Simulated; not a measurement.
# LiMg: energy landscapes, part 2 of 3

Aim: for LiMg, break the symmetry and see whether a relaxation comes back and disturb the structure and relax it again.

DFT PBE, scalar-relativistic, plane waves, PAW. The steps go on from the part before.

### 7 Zero of the scan

Input file input.yaml:

```yaml
crystal:
  lattice:
    - [3.4312815173, 0.0, 0.0]
    - [0.0, 3.4312815173, 0.0]
    - [0.0, 0.0, 3.4312815173]
  atoms:
    - { symbol: Li, position: [0.0, 0.0, 0.0] }
    - { symbol: Mg, position: [0.5, 0.5, 0.5] }
basis:
  ecutwfc: 420
kpoints:
  mp_grid: { grid: [10, 10, 10] }
hamiltonian:
  xc: pbe
scf:
  occupations: { method: gaussian, width: 0.15 }
output:
  forces: true
  stress: true
  eigenvalues: true
  write_density: true
  write_potential: true
  elf: true
  volumetric_format: npy
```

On the command line:

```console
$ dft run input.yaml --threads 1 --pin off --max-ram 2560MiB --backend cpu --events-out ev --progress --plain --runs-dir out
```

The program printed:

```text
Warning: RAYON_NUM_THREADS=1 ignored (pool sized by the plan → 1); use --threads N
Engine: dft, x86_64-unknown-linux-gnu
Pseudopotentials: kind: paw
Pseudopotential: Li, paw, valence charge 3, recommended cutoff 420 eV (normal), Li.paw
Pseudopotential: Mg, paw, valence charge 10, recommended cutoff 420 eV (normal), Mg.paw
Functional definition: PBE
  parameter kappa = 0.804
  parameter beta = 0.06672455060314922
  exchange = pbe_x(kappa = kappa, mu = beta*pi^2/3)
  correlation = pbe_c(beta = beta)
Crystal: 2 atoms, lattice volume = 40.399 Å³
Basis set: ecut = 420 eV, 751 PW (Γ), exchange–correlation on 48×48×48 points (8 copies of the dense FFT grid, shifted against one another)
Bands: 11, of which v1, the nominal top of the filled ones, is band 7 counted from 1 (6 counted from 0)
Symmetry: 48 space group operations
Space group: Pm-3m (ITA 221), of the structure as read, at distance tolerance 3.4e-5 Å
k-points: 56 of 1000
Non-local potential: Li, projectors of the file, l = 0: 3, l = 1: 2, l = 2: 1
Non-local potential: Mg, projectors of the file, l = 0: 3, l = 1: 2, l = 2: 1
PAW form: soft (Blöchl's): semilocal exchange-correlation on the pseudo side does not see the compensation charge
PAW one-centre angular grid: Li, 110 points (default); XC on 64 Gauss nodes
PAW one-centre angular grid: Mg, 110 points (default); XC on 64 Gauss nodes
Initial density: superposition of atomic densities (neutral atoms: chi_scale 0, normalization atom), corrected by the library's trained network
Initial wavefunctions: pseudopotential atomic-orbital guess
Functional: x = pbe(κ = 0.804, μ = 0.2195149727645171), c = pbe(β = 0.06672455060314922)
SCF iter   1: F=—  HF=-2128.626419 eV  |F-HF|=—  |Δ(HF+E_count)|=         —  Δρ=5.11e-4  dr2=9.46e-5  ethr=1.77e-3  ⟨swp⟩=5.0  Hψ=3602  notcnv=0
preconditioner: auto → none  [insulator: Δε(μ)=0.173 eV  Ē_g=7.396 eV  σ=0.150 eV  W_gap=0.58  n_scr=6 (ndim 8)  ℏωp=10.1 eV  f_vac=0.000  D(μ)=0.59/eV (n_scr^D=0)  ε∞_Penn≈2.9]
SCF iter   2: F=—  HF=-2128.626231 eV  |F-HF|=—  |Δ(HF+E_count)|=   1.88e-4  Δρ=2.42e-4  dr2=1.83e-5  ethr=7.28e-7  ⟨swp⟩=2.0  Hψ=1407  notcnv=0
SCF iter   3: F=—  HF=-2128.626234 eV  |F-HF|=—  |Δ(HF+E_count)|=   3.34e-6  Δρ=9.52e-5  dr2=3.06e-6  ethr=1.41e-7  ⟨swp⟩=2.0  Hψ=958  notcnv=0
iter 4 did not close the SCF: its close was put off for the readings that it lacked (scf_convergence_deferred on its scf_iter line)
SCF iter   4: F=-2128.626236 eV  HF=-2128.626236 eV  |F-HF|=5.23e-8  |Δ(HF+E_count)|=   2.04e-6  Δρ=1.56e-5  dr2=3.91e-8  ethr=2.36e-8  ⟨swp⟩=2.2  Hψ=883  notcnv=0
iter 5 did not close the SCF: its close was put off for the readings that it lacked (scf_convergence_deferred on its scf_iter line)
SCF iter   5: F=-2128.626236 eV  HF=-2128.626236 eV  |F-HF|=2.33e-10  |Δ(HF+E_count)|=   3.06e-8  Δρ=1.01e-6  dr2=1.26e-10  ethr=3.01e-10  ⟨swp⟩=2.0  Hψ=879  notcnv=0
SCF iter   6: F=-2128.626236 eV  HF=-2128.626236 eV  |F-HF|=8.19e-12  |Δ(HF+E_count)|=  1.26e-10  Δρ=1.78e-7  dr2=3.87e-12  ethr=1.00e-12  ⟨swp⟩=4.8  Hψ=2806  notcnv=0
SCF 1 converged in 6 iterations: F = -2128.626236 eV  dr2 = 3.87e-12
SCF converged after 6 iterations
Free energy (F): -2128.626236 eV
Harris-Foulkes:  -2128.626236 eV  (|F-HF|=8.19e-12)
Internal energy: -2128.619619 eV  (E = F + TS)
E sigma→0 (E₀):  -2128.622928 eV
Entropy (-TS):   -0.006617 eV (-3.309 meV/atom)
Fermi energy:    3.744458 eV
--- Per-component energies (eV) ---
  E_band       = -457.882105
  E_kinetic    = 96.320291
  E_local      = -1844.844088  (includes V_loc(G=0)·N_el)
  E_nonlocal   = 62.560281
  E_hartree    = 659.523644
  E_xc         = -38.657885
  E_vxc        = -49.846777  (∫ρ·V_xc dr)
  E_paw        = -313.631787  (= ΣΔE_a)
  E_vpaw       = -41.119043  (= ΣTr[D̂ρ^β])
  E_aug_tail   = 0.000029  (compensation charges beyond the density's cutoff)
  E_ewald      = -749.890103
  E_smearing   = -0.006617  (= −TS)
  E_closure    = -0.000000  (closes the sum)
  Σ components = -2128.626236   (vs F -2128.626236, Δ=0.00e0)
--- Forces (eV/Å), atoms counted from 1 ---
  atom   1  Li    -0.00000000     0.00000000     0.00000000
  atom   2  Mg     0.00000000     0.00000000     0.00000000
  max |Σ_I F_I| component: 4.19e-29 eV/Å
--- Stress (GPa, compression-positive) ---
       -0.036804       0.000000       0.000000
       -0.000000      -0.036804       0.000000
        0.000000       0.000000      -0.036804
  P = ⅓ Tr σ = -0.0368 GPa (-0.368 kbar)
--- Band table (eV; the first three rows and the last of 56) ---
  k-point 0: bands = ["-72.1500", "-42.3977", "-38.9002", "-38.9002", "-38.9002", "-1.8453", "8.7783", "8.7783", "8.7783", "9.5875", "9.5875"]
  k-point 1: bands = ["-72.1500", "-42.3976", "-38.9009", "-38.9001", "-38.9001", "-1.7331", "7.2004", "8.8925", "8.8925", "9.7095", "11.1940"]
  k-point 2: bands = ["-72.1499", "-42.3972", "-38.9026", "-38.9000", "-38.9000", "-1.3992", "5.4220", "9.2339", "9.2339", "10.0725", "12.8647"]
  k-point 55: bands = ["-72.1491", "-42.3927", "-38.9060", "-38.9060", "-38.9060", "6.0185", "6.0185", "6.0185", "6.3150", "6.3150", "6.3150"]
```

It took 3.6 s on 1 thread of Intel Xeon at 2.50GHz (Skylake/Cascade Lake), shared host; peak memory 0.32 GiB.

Density in a lattice plane of the grid's cell (edges 3.43 and 3.43 Å, at 0.000 of the third edge), which holds Li.

Ten even steps from ' ' (0.06 e/Å³) to '@' (9.47 e/Å³):
```
##**--..                                  ..--**
----..                                      ..--
..                                              
                                                
                                                
                                                
                                                
                                                
                                                
                                                
                                                
                                                
                                                
                                                
                                                
                                                
..                                              
----..                                      ..--
##**--..                                  ..--**
@@%%++::                                  ::++%%
```
Columns run along the first of these edges and rows up along the second, over one cell in 24 and 20 even steps from the bottom left corner. Atoms in the plane (fractional): Li at (0.00, 0.00).

ELF in the same plane.

Ten even steps from ' ' (0.03) to '@' (1.00):
```
@@@@@@**..      ::--====++====--::      ..**@@@@
@@%%**--      ..::====++++++====::..      --**%%
==--::        ::--==++++++++++==--::        ::--
            ..--==++++++++++++++==--..          
        ..::--==++++++******++++++==--::..      
........::--==++++++**********++++++==--::......
::::----====++++******************++++====----::
========++++++**********************++++++======
====++++++++**************************++++++++==
++++++++++++**************************++++++++++
====++++++++**************************++++++++==
========++++++**********************++++++======
::::----====++++******************++++====----::
........::--==++++++**********++++++==--::......
        ..::--==++++++******++++++==--::..      
            ..--==++++++++++++++==--..          
==--::        ::--==++++++++++==--::        ::--
@@%%**--      ..::====++++++====::..      --**%%
@@@@@@**..      ::--====++====--::      ..**@@@@
@@@@@@##::      ..--====++====--..      ::##@@@@
```
Columns run along the first of these edges and rows up along the second, over one cell in 24 and 20 even steps from the bottom left corner. Atoms in the plane (fractional): Li at (0.00, 0.00).

Both are smooth fields of the valence electrons: close to the nuclei they are not physical.

Maxima of ELF outside the ion cores: 0.68 between the atoms, 1.7 Å from Mg.

The reference gives a free energy of -2128.6262 eV, pressure -0.04 GPa, largest force 0.000 eV/Å and gap on the mesh none (metal).

### 8 Breaking the symmetry

All atoms moved at random, sigma 0.4 Å a component, cell strained at random, sigma 0.03. Displacements in the unstrained cell, with the mean shift removed:

```
atom  ux (Å)  uy (Å)  uz (Å)
 Li1  -0.414   0.023  -0.592
 Mg2   0.414  -0.023   0.592
```

Strain (xx, yy, zz, yz, xz, xy; engineering shear): (0.0399, 0.0489, 0.0007, 0.0119, -0.0158, 0.0231).

### 9 Single point of the disturbed structure

Input file input.yaml:

```yaml
crystal:
  lattice:
    - [3.5680307507, 0.0396375566, -0.0270990354]
    - [0.0396375566, 3.5990802231, 0.0204781299]
    - [-0.0270990354, 0.0204781299, 3.4336042613]
  atoms:
    - { symbol: Li, position: [-0.1206203221, 0.006815256, -0.1724057002] }
    - { symbol: Mg, position: [0.6206203221, 0.493184744, 0.6724057002] }
basis:
  ecutwfc: 420
kpoints:
  mp_grid: { grid: [10, 10, 10] }
hamiltonian:
  xc: pbe
scf:
  occupations: { method: gaussian, width: 0.15 }
output:
  forces: true
  stress: true
  eigenvalues: true
```

On the command line:

```console
$ dft run input.yaml --threads 1 --pin off --max-ram 2560MiB --backend cpu --events-out ev --progress --plain --runs-dir out
```

The program printed (excerpt; [...] marks lines left out):

```text
Warning: RAYON_NUM_THREADS=1 ignored (pool sized by the plan → 1); use --threads N
[...]
[... 4 set-up lines as earlier in the session ...]
[...]
Crystal: 2 atoms, lattice volume = 44.083 Å³
[...]
  atom   1  Li     2.72411257    -0.70724384     1.69733277
  atom   2  Mg    -2.72409571     0.70726224    -1.69731771
[...]
--- Stress (GPa, compression-positive) ---
        2.706388      -2.181446       4.652098
       -2.181451      25.141056      -1.070744
        4.652098      -1.070741      -3.309167
  P = ⅓ Tr σ = 8.1794 GPa (81.794 kbar)
--- Band table (eV; the first three rows and the last of 504) ---
  k-point 0: bands = ["-73.2453", "-44.1968", "-40.0766", "-39.9838", "-39.9402", "-2.0371", "6.6422", "7.4585", "8.1569", "8.7224", "10.2382"]
[...]
```

Run time: 27 s. Hardware: 1 thread of Intel Xeon at 2.50GHz (Skylake/Cascade Lake), shared host; peak memory 0.58 GiB.

### 10 Changing settings: xc revpbe, preconditioner kerker_dos, mixing.algorithm anderson, mixing.beta 0.05, mixing.ndim 2, ecutwfc left out

input.yaml: that of step 9 with these lines changed.

```diff
@@ -8,4 +8,2 @@
     - { symbol: Mg, position: [0.6206203221, 0.493184744, 0.6724057002] }
-basis:
-  ecutwfc: 420
 kpoints:
@@ -13,8 +11,13 @@
 hamiltonian:
-  xc: pbe
+  xc: revpbe
 scf:
   occupations: { method: gaussian, width: 0.15 }
+  mixing:
+    preconditioner: kerker_dos
+    algorithm: anderson
+    beta: 0.05
+    ndim: 2
 output:
   forces: true
+  eigenvalues: true
   stress: true
-  eigenvalues: true
```

On the command line:

```console
$ dft run input.yaml --threads 1 --pin off --max-ram 2560MiB --backend cpu --events-out ev --progress --plain --runs-dir out
```

The program printed (excerpt; [...] marks lines left out):

```text
Warning: RAYON_NUM_THREADS=1 ignored (pool sized by the plan → 1); use --threads N
[...]
[... 3 set-up lines as earlier in the session ...]
Functional definition: revPBE
[...]
Crystal: 2 atoms, lattice volume = 44.083 Å³
[...]
  atom   1  Li     2.78094866    -0.71259664     1.73596205
  atom   2  Mg    -2.78096041     0.71259647    -1.73598371
[...]
--- Stress (GPa, compression-positive) ---
        3.267139      -2.191834       4.695017
       -2.191787      26.257134      -1.066164
        4.695003      -1.066194      -2.961578
  P = ⅓ Tr σ = 8.8542 GPa (88.542 kbar)
--- Band table (eV; the first three rows and the last of 504) ---
  k-point 0: bands = ["-73.3164", "-44.2713", "-40.0103", "-39.9168", "-39.8723", "-1.9638", "6.7709", "7.5470", "8.2530", "8.8072", "10.3434"]
[...]
```

It took 2.2 min on 1 thread of Intel Xeon at 2.50GHz (Skylake/Cascade Lake), shared host; peak memory 0.58 GiB.

```
    run     ending   energy change  pressure (GPa)  gap (eV)  force (eV/Å)  cycles     time
 step 9  converged               -             8.2      0.00          3.29       6     27 s
variant  converged  not comparable             8.9      0.00          3.35      47  2.2 min
```

A change of functional puts the total energy on another scale; the pressure goes from 8.2 to 8.9 GPa and the largest force goes from 3.29 to 3.35 eV/Å. At this fixed cell a higher pressure means that this functional prefers a larger volume than the reference. Cost: 47 SCF cycles against 6, 2.2 min against 27 s.

(Continued in part 3 of 3.)
